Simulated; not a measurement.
**Cs2MoS4: checks on the settings of a gradient run**

Aim: follow the field gradients at the nuclei of Cs2MoS4 through further changes. The cell is a structure deposited in the COD. Its positions were relaxed in an earlier run. Planned: a check of algorithm; a check of dr2_threshold with shift.

Computed with an electronic-structure code (DFT, PBE, plane-wave PAW, default files, scalar-relativistic, as far as a step names no other, unless a step's input says otherwise).

1 further run of the same task is left out (it didn't finish).

## (1) Starting point

It takes space group Pnma (No. 62, orthorhombic). Conventional cell: a = 10.048 Å, b = 7.246 Å, c = 12.783 Å, α = 90.00°, β = 90.00°, γ = 90.00°. Cs (site symmetry m) has 9 S at 3.44 to 3.71 Å as nearest neighbours. Cs (site symmetry m) has 10 S at 3.66 to 4.05 Å and 2 Mo at 4.13 to 4.18 Å as nearest neighbours. Mo (site symmetry m) is surrounded by 4 S at 2.19 to 2.20 Å. S (site symmetry m) is surrounded by 1 Mo at 2.20 Å. S (site symmetry 1) is surrounded by 1 Mo at 2.19 Å. Around S (site symmetry m) lie 1 Mo at 2.19 Å.

Structure file:

```
CELL_PARAMETERS angstrom
10.04790 0.00000 0.00000
0.00000 7.24630 0.00000
0.00000 0.00000 12.78300
ATOMIC_POSITIONS crystal
Cs 0.46496 0.25000 0.33141
Cs 0.03504 0.75000 0.83141
Cs 0.96496 0.25000 0.16859
Cs 0.53504 0.75000 0.66859
Cs 0.15691 0.25000 0.60207
Cs 0.34309 0.75000 0.10207
Cs 0.65691 0.25000 0.89793
Cs 0.84309 0.75000 0.39793
Mo 0.74731 0.25000 0.57906
Mo 0.75269 0.75000 0.07906
Mo 0.24731 0.25000 0.92094
Mo 0.25269 0.75000 0.42094
S 0.53079 0.25000 0.60533
S 0.96921 0.75000 0.10533
S 0.03079 0.25000 0.89467
S 0.46921 0.75000 0.39467
S 0.83546 0.00390 0.65053
S 0.66454 0.99610 0.15053
S 0.33546 0.49610 0.84947
S 0.16454 0.50390 0.34947
S 0.16454 0.99610 0.34947
S 0.33546 0.00390 0.84947
S 0.66454 0.50390 0.15053
S 0.83546 0.49610 0.65053
S 0.79238 0.25000 0.41109
S 0.70762 0.75000 0.91109
S 0.29238 0.25000 0.08891
S 0.20762 0.75000 0.58891
```

The earlier run gave: gap on the mesh 1.75 eV, largest force 0.011 eV/Å, pressure 1.0 GPa.

Site by site (atoms counted from 1):

```tsv
site	atoms	first shell	V_zz (10²¹ V/m²)	η	C_Q (MHz)
Cs1	1, 2, 3, 4	9 S at 3.44–3.71 Å	-4.01	0.06	0.332 (¹³³Cs)
Cs5	5, 6, 7, 8	11 S at 3.66–4.40 Å; also 4 Mo at 4.13–4.41 Å	1.19	0.74	-0.098 (¹³³Cs)
Mo	9, 10, 11, 12	4 S at 2.19–2.20 Å	-0.56	0.98	0.300 (⁹⁵Mo)
S13	13, 14, 15, 16	1 Mo at 2.20 Å	1.22	0.05	-2.05 (³³S)
S17	17, 18, 19, 20, …	1 Mo at 2.19 Å	0.80	0.45	-1.35 (³³S)
S25	25, 26, 27, 28	1 Mo at 2.19 Å	1.24	0.41	-2.08 (³³S)
```

V_zz is the principal component of the electric field gradient with the largest magnitude, η = (V_xx − V_yy)/V_zz and C_Q = eQV_zz/h. Quadrupole moments are those of Pyykkö's year-2017 table.

## (2) Trying other settings (scf.algorithm = direct_min)

File input.yaml:

```yaml
crystal:
  lattice:
    - [10.0479, 0.0, 0.0]
    - [0.0, 7.2463, 0.0]
    - [0.0, 0.0, 12.783]
  atoms:
    - { symbol: Cs, position: [0.464958378, 0.25, 0.3314126468] }
    - { symbol: Cs, position: [0.035041622, 0.75, 0.8314126468] }
    - { symbol: Cs, position: [0.964958378, 0.25, 0.1685873532] }
    - { symbol: Cs, position: [0.535041622, 0.75, 0.6685873532] }
    - { symbol: Cs, position: [0.1569097053, 0.25, 0.6020749487] }
    - { symbol: Cs, position: [0.3430902947, 0.75, 0.1020749487] }
    - { symbol: Cs, position: [0.6569097053, 0.25, 0.8979250513] }
    - { symbol: Cs, position: [0.8430902947, 0.75, 0.3979250513] }
    - { symbol: Mo, position: [0.7473078662, 0.25, 0.5790640664] }
    - { symbol: Mo, position: [0.7526921338, 0.75, 0.0790640664] }
    - { symbol: Mo, position: [0.2473078662, 0.25, 0.9209359336] }
    - { symbol: Mo, position: [0.2526921338, 0.75, 0.4209359336] }
    - { symbol: S, position: [0.5307945739, 0.25, 0.6053326883] }
    - { symbol: S, position: [0.9692054261, 0.75, 0.1053326883] }
    - { symbol: S, position: [0.0307945739, 0.25, 0.8946673117] }
    - { symbol: S, position: [0.4692054261, 0.75, 0.3946673117] }
    - { symbol: S, position: [0.8354552266, 0.003897173, 0.650532463] }
    - { symbol: S, position: [0.6645447734, 0.996102827, 0.150532463] }
    - { symbol: S, position: [0.3354552266, 0.496102827, 0.849467537] }
    - { symbol: S, position: [0.1645447734, 0.503897173, 0.349467537] }
    - { symbol: S, position: [0.1645447734, 0.996102827, 0.349467537] }
    - { symbol: S, position: [0.3354552266, 0.003897173, 0.849467537] }
    - { symbol: S, position: [0.6645447734, 0.503897173, 0.150532463] }
    - { symbol: S, position: [0.8354552266, 0.496102827, 0.650532463] }
    - { symbol: S, position: [0.7923839453, 0.25, 0.4110878604] }
    - { symbol: S, position: [0.7076160547, 0.75, 0.9110878604] }
    - { symbol: S, position: [0.2923839453, 0.25, 0.0889121396] }
    - { symbol: S, position: [0.2076160547, 0.75, 0.5889121396] }
kpoints:
  mp_grid: { grid: [3, 4, 3] }
scf:
  occupations: { method: fermi_dirac, width: 0.02 }
  algorithm: direct_min
hamiltonian:
  xc: pbe
  pseudopotentials: { kind: paw }
output:
  forces: true
  stress: true
  populations: true
  efg:
    quadrupole_moments_barn: { Cs: -0.00343, Mo: -0.022, S: -0.0694 }
    contact_densities: true
```

Started as:

```
> dft run input.yaml --threads 4 --pin off --max-ram 8192MiB --backend cpu --events-out ev --progress --plain --runs-dir out
```

Log:

```text
Warning: RAYON_NUM_THREADS=4 ignored (pool sized by the plan → 4); use --threads N
Mo, Cs: output.efg is read without spin–orbit coupling, which moves field gradients at and beside such atoms by some per cent and up to a factor of two; PAW files take it under magnetization.noncollinear and magnetization.spin_orbit
Engine: dft, x86_64-unknown-linux-gnu
Pseudopotentials: kind: paw
Pseudopotential: Cs, paw, valence charge 9, recommended cutoff 420 eV (normal), Cs.paw
Pseudopotential: Mo, paw, valence charge 14, recommended cutoff 420 eV (normal), Mo.paw
Pseudopotential: S, paw, valence charge 6, recommended cutoff 420 eV (normal), S.paw
Functional definition: PBE
  parameter kappa = 0.804
  parameter beta = 0.06672455060314922
  exchange = pbe_x(kappa = kappa, mu = beta*pi^2/3)
  correlation = pbe_c(beta = beta)
Crystal: 28 atoms, lattice volume = 930.731 Å³
Basis set: ecut = 420 eV, 18231 PW (Γ), exchange–correlation on 144×100×180 points (8 copies of the dense FFT grid, shifted against one another)
Bands: 140, of which v1, the nominal top of the filled ones, is band 112 counted from 1 (111 counted from 0)
Symmetry: 8 space group operations
Space group: Pnma (ITA 62), of the structure as read, at distance tolerance 9.8e-5 Å
k-points: 12 of 36
Non-local potential: Cs, projectors of the file, l = 0: 3, l = 1: 2, l = 2: 2, l = 3: 2
Non-local potential: Mo, projectors of the file, l = 0: 3, l = 1: 2, l = 2: 2, l = 3: 1
Non-local potential: S, projectors of the file, l = 0: 2, l = 1: 2, l = 2: 2
PAW form: soft (Blöchl's): semilocal exchange-correlation on the pseudo side does not see the compensation charge
PAW one-centre angular grid: Cs, 194 points (default); XC on 64 Gauss nodes
PAW one-centre angular grid: Mo, 590 points (default); XC on 64 Gauss nodes
PAW one-centre angular grid: S, 110 points (default); XC on 64 Gauss nodes
Initial density: superposition of atomic densities (neutral atoms: chi_scale 0, normalization atom), corrected by the library's trained network
Initial wavefunctions: pseudopotential atomic-orbital guess
Functional: x = pbe(κ = 0.804, μ = 0.2195149727645171), c = pbe(β = 0.06672455060314922)
SCF iter   1: F=—  HF=-79651.731548 eV  |F-HF|=—  |Δ(HF+E_count)|=         —  Δρ=2.39e-3  dr2=1.76e-1  ethr=1.77e-3  ⟨swp⟩=19.8  Hψ=8242  notcnv=21
preconditioner: auto → Resta (q_TF=auto, 2.152 Å⁻¹)  ε∞=4.7  [insulator: Δε(μ)=1.710 eV  Ē_g=8.427 eV  σ=0.020 eV  W_gap=1.00  n_scr=170 (ndim 8)  ℏωp=16.1 eV  f_vac=0.023  D(μ)=0.00/eV (n_scr^D=0)  ε∞_Penn≈4.7]
SCF iter   2: F=—  HF=-79651.731863 eV  |F-HF|=—  |Δ(HF+E_count)|=   3.16e-4  Δρ=1.47e-3  dr2=4.16e-2  ethr=7.86e-5  ⟨swp⟩=9.1  Hψ=5502  notcnv=0  defer=30
SCF iter   3: F=—  HF=-79651.722209 eV  |F-HF|=—  |Δ(HF+E_count)|=   9.65e-3  Δρ=4.78e-4  dr2=4.30e-3  ethr=1.86e-5  ⟨swp⟩=7.2  Hψ=4333  notcnv=0  defer=14
iter 4 solved again at ethr=1.50e-7 eV; its pass at ethr=1.92e-6 eV (dr2=3.35e-4 eV) is discarded
SCF iter   4: F=—  HF=-79651.721203 eV  |F-HF|=—  |Δ(HF+E_count)|=   1.01e-3  Δρ=1.19e-4  dr2=3.64e-4  ethr=1.50e-7  ⟨swp⟩=4.5  Hψ=7595  notcnv=0  defer=12
SCF iter   5: F=—  HF=-79651.721131 eV  |F-HF|=—  |Δ(HF+E_count)|=   7.21e-5  Δρ=3.65e-5  dr2=2.35e-5  ethr=1.50e-7  ⟨swp⟩=3.5  Hψ=3267  notcnv=0  defer=12
SCF iter   6: F=—  HF=-79651.721125 eV  |F-HF|=—  |Δ(HF+E_count)|=   6.42e-6  Δρ=3.42e-6  dr2=3.47e-7  ethr=1.05e-8  ⟨swp⟩=3.5  Hψ=3192  notcnv=0  defer=9
SCF iter   7: F=-79651.721125 eV  HF=-79651.721125 eV  |F-HF|=4.99e-9  |Δ(HF+E_count)|=   2.38e-7  Δρ=7.92e-7  dr2=6.89e-9  ethr=1.55e-10  ⟨swp⟩=4.9  Hψ=5012  notcnv=0  defer=6
the search or the solves at the SCF's close seem to have found levels that the self-consistency loop had missed (the run counts 2). By its estimate they hold under 1e-12 electrons; where the run keeps them, the occupations were computed again with them
SCF 1 converged in 7 iterations: F = -79651.721125 eV  dr2 = 6.89e-9
  Residual-converged pass: ⟨swp⟩=3.0  Hψ=3801  notcnv=0  max |occ|·‖R‖ = 6.0e-6 eV (tolerance 6.7e-6 eV)  dr2=6.46e-9  dr2_onsite=1.78e-10  max |Δocc| = 0.0e0
SCF converged after 7 iterations
Stability not checked: this state was not tested for a lower state beside it, because a direct minimisation reached the state, and no test of it is asked (direct_minimisation; see scf.lower_state_search)
Free energy (F): -79651.721125 eV
Harris-Foulkes:  -79651.721125 eV  (|F-HF|=4.99e-9)
Internal energy: -79651.721125 eV  (E = F + TS)
E sigma→0 (E₀):  -79651.721125 eV
Fermi energy:    4.715149 eV
--- Per-component energies (eV) ---
  E_band       = -1639.725292
  E_kinetic    = 4602.349971
  E_local      = -12865.988031  (includes V_loc(G=0)·N_el)
  E_nonlocal   = 1266.556936
  E_hartree    = 4748.062345
  E_xc         = -3678.671553
  E_vxc        = -3319.936360  (∫ρ·V_xc dr)
  E_paw        = -62942.102882  (= ΣΔE_a)
  E_vpaw       = -818.829611  (= ΣTr[D̂ρ^β])
  E_aug_tail   = 0.000214  (compensation charges beyond the density's cutoff)
  E_ewald      = -10781.928125
  E_smearing   = -0.000000  (= −TS)
  E_closure    = 0.000000  (closes the sum)
  Σ components = -79651.721125   (vs F -79651.721125, Δ=0.00e0)
--- Forces (eV/Å), atoms counted from 1 ---
  atom   1  Cs    -0.00160497     0.00000000     0.00159017
  atom   2  Cs     0.00160497     0.00000000     0.00159017
  atom   3  Cs    -0.00160497     0.00000000    -0.00159017
  atom   4  Cs     0.00160497     0.00000000    -0.00159017
  atom   5  Cs    -0.00123186     0.00000000    -0.00897136
  atom   6  Cs     0.00123186     0.00000000    -0.00897136
  atom   7  Cs    -0.00123186     0.00000000     0.00897136
  atom   8  Cs     0.00123186     0.00000000     0.00897136
  atom   9  Mo     0.00066780     0.00000000     0.00241353
  atom  10  Mo    -0.00066780    -0.00000000     0.00241353
  atom  11  Mo     0.00066780    -0.00000000    -0.00241353
  atom  12  Mo    -0.00066780     0.00000000    -0.00241353
  atom  13  S      0.00485923     0.00000000     0.00229985
  atom  14  S     -0.00485923     0.00000000     0.00229985
  atom  15  S      0.00485923     0.00000000    -0.00229985
  atom  16  S     -0.00485923     0.00000000    -0.00229985
  atom  17  S      0.00030058     0.00300228    -0.01008021
  atom  18  S     -0.00030058    -0.00300228    -0.01008021
  atom  19  S      0.00030058    -0.00300228     0.01008021
  atom  20  S     -0.00030058     0.00300228     0.01008021
  atom  21  S     -0.00030058    -0.00300228     0.01008021
  atom  22  S      0.00030058     0.00300228     0.01008021
  atom  23  S     -0.00030058     0.00300228    -0.01008021
  atom  24  S      0.00030058    -0.00300228    -0.01008021
  atom  25  S     -0.00699926     0.00000000    -0.00133398
  atom  26  S      0.00699926     0.00000000    -0.00133398
  atom  27  S     -0.00699926     0.00000000     0.00133398
  atom  28  S      0.00699926     0.00000000     0.00133398
  max |Σ_I F_I| component: 8.67e-19 eV/Å
--- Stress (GPa, compression-positive) ---
        1.063306       0.000000       0.000000
        0.000000       0.932367       0.000000
        0.000000       0.000000       1.042366
  P = ⅓ Tr σ = 1.0127 GPa (10.127 kbar)
--- PAW observables at the nuclei: V_zz in 10²¹ V/m², potentials from the cell's mean, atoms counted from 1 ---
  atom   1  Cs V_zz =    -4.006989   η = 0.0595   by run symmetry: allowed   C_q = +0.3323 MHz
            electrostatic potential = -9373.188883 V   contact ρ = 1900602.877238 e/Å³
  atom   2  Cs V_zz =    -4.006989   η = 0.0595   by run symmetry: allowed   C_q = +0.3323 MHz
            electrostatic potential = -9373.188883 V   contact ρ = 1900602.877238 e/Å³
  atom   3  Cs V_zz =    -4.006989   η = 0.0595   by run symmetry: allowed   C_q = +0.3323 MHz
            electrostatic potential = -9373.188883 V   contact ρ = 1900602.877238 e/Å³
  atom   4  Cs V_zz =    -4.006989   η = 0.0595   by run symmetry: allowed   C_q = +0.3323 MHz
            electrostatic potential = -9373.188883 V   contact ρ = 1900602.877238 e/Å³
  atom   5  Cs V_zz =    +1.185935   η = 0.7426   by run symmetry: allowed   C_q = -0.0984 MHz
            electrostatic potential = -9372.877764 V   contact ρ = 1900601.734643 e/Å³
  atom   6  Cs V_zz =    +1.185935   η = 0.7426   by run symmetry: allowed   C_q = -0.0984 MHz
            electrostatic potential = -9372.877764 V   contact ρ = 1900601.734643 e/Å³
  atom   7  Cs V_zz =    +1.185935   η = 0.7426   by run symmetry: allowed   C_q = -0.0984 MHz
            electrostatic potential = -9372.877764 V   contact ρ = 1900601.734643 e/Å³
  atom   8  Cs V_zz =    +1.185935   η = 0.7426   by run symmetry: allowed   C_q = -0.0984 MHz
            electrostatic potential = -9372.877764 V   contact ρ = 1900601.734643 e/Å³
  atom   9  Mo V_zz =    -0.564103   η = 0.9812   by run symmetry: allowed   C_q = +0.3001 MHz
            electrostatic potential = -6345.015723 V   contact ρ = 595285.419234 e/Å³
  atom  10  Mo V_zz =    -0.564103   η = 0.9812   by run symmetry: allowed   C_q = +0.3001 MHz
            electrostatic potential = -6345.015723 V   contact ρ = 595285.419234 e/Å³
  atom  11  Mo V_zz =    -0.564103   η = 0.9812   by run symmetry: allowed   C_q = +0.3001 MHz
            electrostatic potential = -6345.015723 V   contact ρ = 595285.419234 e/Å³
  atom  12  Mo V_zz =    -0.564103   η = 0.9812   by run symmetry: allowed   C_q = +0.3001 MHz
            electrostatic potential = -6345.015723 V   contact ρ = 595285.419234 e/Å³
  atom  13  S  V_zz =    +1.221573   η = 0.0492   by run symmetry: allowed   C_q = -2.0499 MHz
            electrostatic potential = -1631.798608 V   contact ρ = 19769.000668 e/Å³
  atom  14  S  V_zz =    +1.221573   η = 0.0492   by run symmetry: allowed   C_q = -2.0499 MHz
            electrostatic potential = -1631.798608 V   contact ρ = 19769.000668 e/Å³
  atom  15  S  V_zz =    +1.221573   η = 0.0492   by run symmetry: allowed   C_q = -2.0499 MHz
            electrostatic potential = -1631.798608 V   contact ρ = 19769.000668 e/Å³
  atom  16  S  V_zz =    +1.221573   η = 0.0492   by run symmetry: allowed   C_q = -2.0499 MHz
            electrostatic potential = -1631.798608 V   contact ρ = 19769.000668 e/Å³
  atom  17  S  V_zz =    +0.802272   η = 0.4469   by run symmetry: allowed   C_q = -1.3463 MHz
            electrostatic potential = -1631.794859 V   contact ρ = 19769.275521 e/Å³
  atom  18  S  V_zz =    +0.802272   η = 0.4469   by run symmetry: allowed   C_q = -1.3463 MHz
            electrostatic potential = -1631.794859 V   contact ρ = 19769.275521 e/Å³
  atom  19  S  V_zz =    +0.802272   η = 0.4469   by run symmetry: allowed   C_q = -1.3463 MHz
            electrostatic potential = -1631.794859 V   contact ρ = 19769.275521 e/Å³
  atom  20  S  V_zz =    +0.802272   η = 0.4469   by run symmetry: allowed   C_q = -1.3463 MHz
            electrostatic potential = -1631.794859 V   contact ρ = 19769.275521 e/Å³
  atom  21  S  V_zz =    +0.802272   η = 0.4469   by run symmetry: allowed   C_q = -1.3463 MHz
            electrostatic potential = -1631.794859 V   contact ρ = 19769.275521 e/Å³
  atom  22  S  V_zz =    +0.802272   η = 0.4469   by run symmetry: allowed   C_q = -1.3463 MHz
            electrostatic potential = -1631.794859 V   contact ρ = 19769.275521 e/Å³
  atom  23  S  V_zz =    +0.802272   η = 0.4469   by run symmetry: allowed   C_q = -1.3463 MHz
            electrostatic potential = -1631.794859 V   contact ρ = 19769.275521 e/Å³
  atom  24  S  V_zz =    +0.802272   η = 0.4469   by run symmetry: allowed   C_q = -1.3463 MHz
            electrostatic potential = -1631.794859 V   contact ρ = 19769.275521 e/Å³
  atom  25  S  V_zz =    +1.240013   η = 0.4078   by run symmetry: allowed   C_q = -2.0808 MHz
            electrostatic potential = -1631.823841 V   contact ρ = 19769.003237 e/Å³
  atom  26  S  V_zz =    +1.240013   η = 0.4078   by run symmetry: allowed   C_q = -2.0808 MHz
            electrostatic potential = -1631.823841 V   contact ρ = 19769.003237 e/Å³
  atom  27  S  V_zz =    +1.240013   η = 0.4078   by run symmetry: allowed   C_q = -2.0808 MHz
            electrostatic potential = -1631.823841 V   contact ρ = 19769.003237 e/Å³
  atom  28  S  V_zz =    +1.240013   η = 0.4078   by run symmetry: allowed   C_q = -2.0808 MHz
            electrostatic potential = -1631.823841 V   contact ρ = 19769.003237 e/Å³
--- Band table (eV; the first three rows and the last of 12) ---
  k-point 0: bands = ["-56.9765", "-56.9765", "-56.9765", "-56.9765", "-31.1230", "-31.1230", "-31.1230", "-31.1230", "-31.1202", "-31.1202", "-31.1202", "-31.1202", "-31.1062", "-31.1062", "-31.1062", "-31.1062", "-16.4053", "-16.4035", "-16.4012", "-16.4011", "-16.1431", "-16.1414", "-16.1388", "-16.1361", "-7.5760", "-7.5444", "-7.5292", "-7.5129", "-7.1744", "-7.1236", "-7.1040", "-7.0533", "-7.0365", "-7.0280", "-7.0128", "-7.0029", "-6.9928", "-6.9848", "-6.9778", "-6.9726", "-3.3885", "-3.3339", "-3.3333", "-3.3158", "-3.3061", "-3.3028", "-3.2991", "-3.2894", "-3.2809", "-3.2560", "-3.2438", "-3.2261", "-3.1156", "-3.0819", "-3.0659", "-3.0600", "-3.0563", "-3.0384", "-3.0353", "-3.0284", "-3.0248", "-3.0079", "-2.9927", "-2.9875", "0.8915", "0.9836", "1.0159", "1.0281", "1.0993", "1.1736", "1.1942", "1.2016", "1.2068", "1.2168", "1.2794", "1.3080", "1.3107", "1.3369", "1.3389", "1.3514", "1.3654", "1.3796", "1.3811", "1.4040", "1.4213", "1.4294", "1.4661", "1.5099", "2.1597", "2.2578", "2.3984", "2.4362", "2.4518", "2.5000", "2.5203", "2.5486", "2.6106", "2.6147", "2.6935", "2.7391", "3.2228", "3.2786", "3.4074", "3.4661", "3.4958", "3.5400", "3.5570", "3.5768", "3.7381", "3.7759", "3.8114", "3.8291", "5.5749", "5.7911", "5.8884", "5.9257", "5.9898", "6.0046", "6.0350", "6.2403", "6.7308", "6.7388", "6.7598", "6.8737", "7.0755", "7.1456", "7.1858", "7.2056", "7.3467", "7.4246", "7.4341", "7.4964", "8.2589", "9.0667", "9.1623", "9.3369", "9.4744", "9.5179", "9.6471", "9.7472"]
[... 3 lines left out ...]
--- Löwdin populations: 28 sites ---
  site symbol       q [e]
     0     Cs      8.2381
     1     Cs      8.2381
     2     Cs      8.2381
     3     Cs      8.2381
     4     Cs      8.2325
     5     Cs      8.2325
     6     Cs      8.2325
     7     Cs      8.2325
     8     Mo     13.4293
     9     Mo     13.4293
    10     Mo     13.4293
    11     Mo     13.4293
    12      S      6.4605
    13      S      6.4605
    14      S      6.4605
    15      S      6.4605
    16      S      6.4375
    17      S      6.4375
    18      S      6.4375
    19      S      6.4375
    20      S      6.4375
    21      S      6.4375
    22      S      6.4375
    23      S      6.4375
    24      S      6.4582
    25      S      6.4582
    26      S      6.4582
    27      S      6.4582
  spilling = 0.005472 (of n_electrons = 224.000000)
```

It took 1.9 min on 4 threads of Intel Xeon Platinum 8488C (Sapphire Rapids), shared host; peak memory 5.4 GiB.

The run ends with gap on the mesh 1.75 eV, largest force 0.011 eV/Å, pressure 1.0 GPa.

Against step 1 (V_zz in 10²¹ V/m²):

| site | atoms | V_zz, PBE relaxed | V_zz, algorithm direct_min | η, PBE relaxed | η, algorithm direct_min |
| --- | --- | --- | --- | --- | --- |
| Cs1 | 1, 2, 3, … | -4.01 | -4.01 | 0.06 | 0.06 |
| Cs5 | 5, 6, 7, … | 1.19 | 1.19 | 0.74 | 0.74 |
| Mo | 9, 10, 11, … | -0.56 | -0.56 | 0.98 | 0.98 |
| S13 | 13, 14, 15, … | 1.22 | 1.22 | 0.05 | 0.05 |
| S17 | 17, 18, 19, … | 0.80 | 0.80 | 0.45 | 0.45 |
| S25 | 25, 26, 27, … | 1.24 | 1.24 | 0.41 | 0.41 |

The sizes of the gradients above 0.15 moved by less than 0.1 % at any site. The free energy stayed within 0.1 meV/atom.

[end of part 1 of 2]
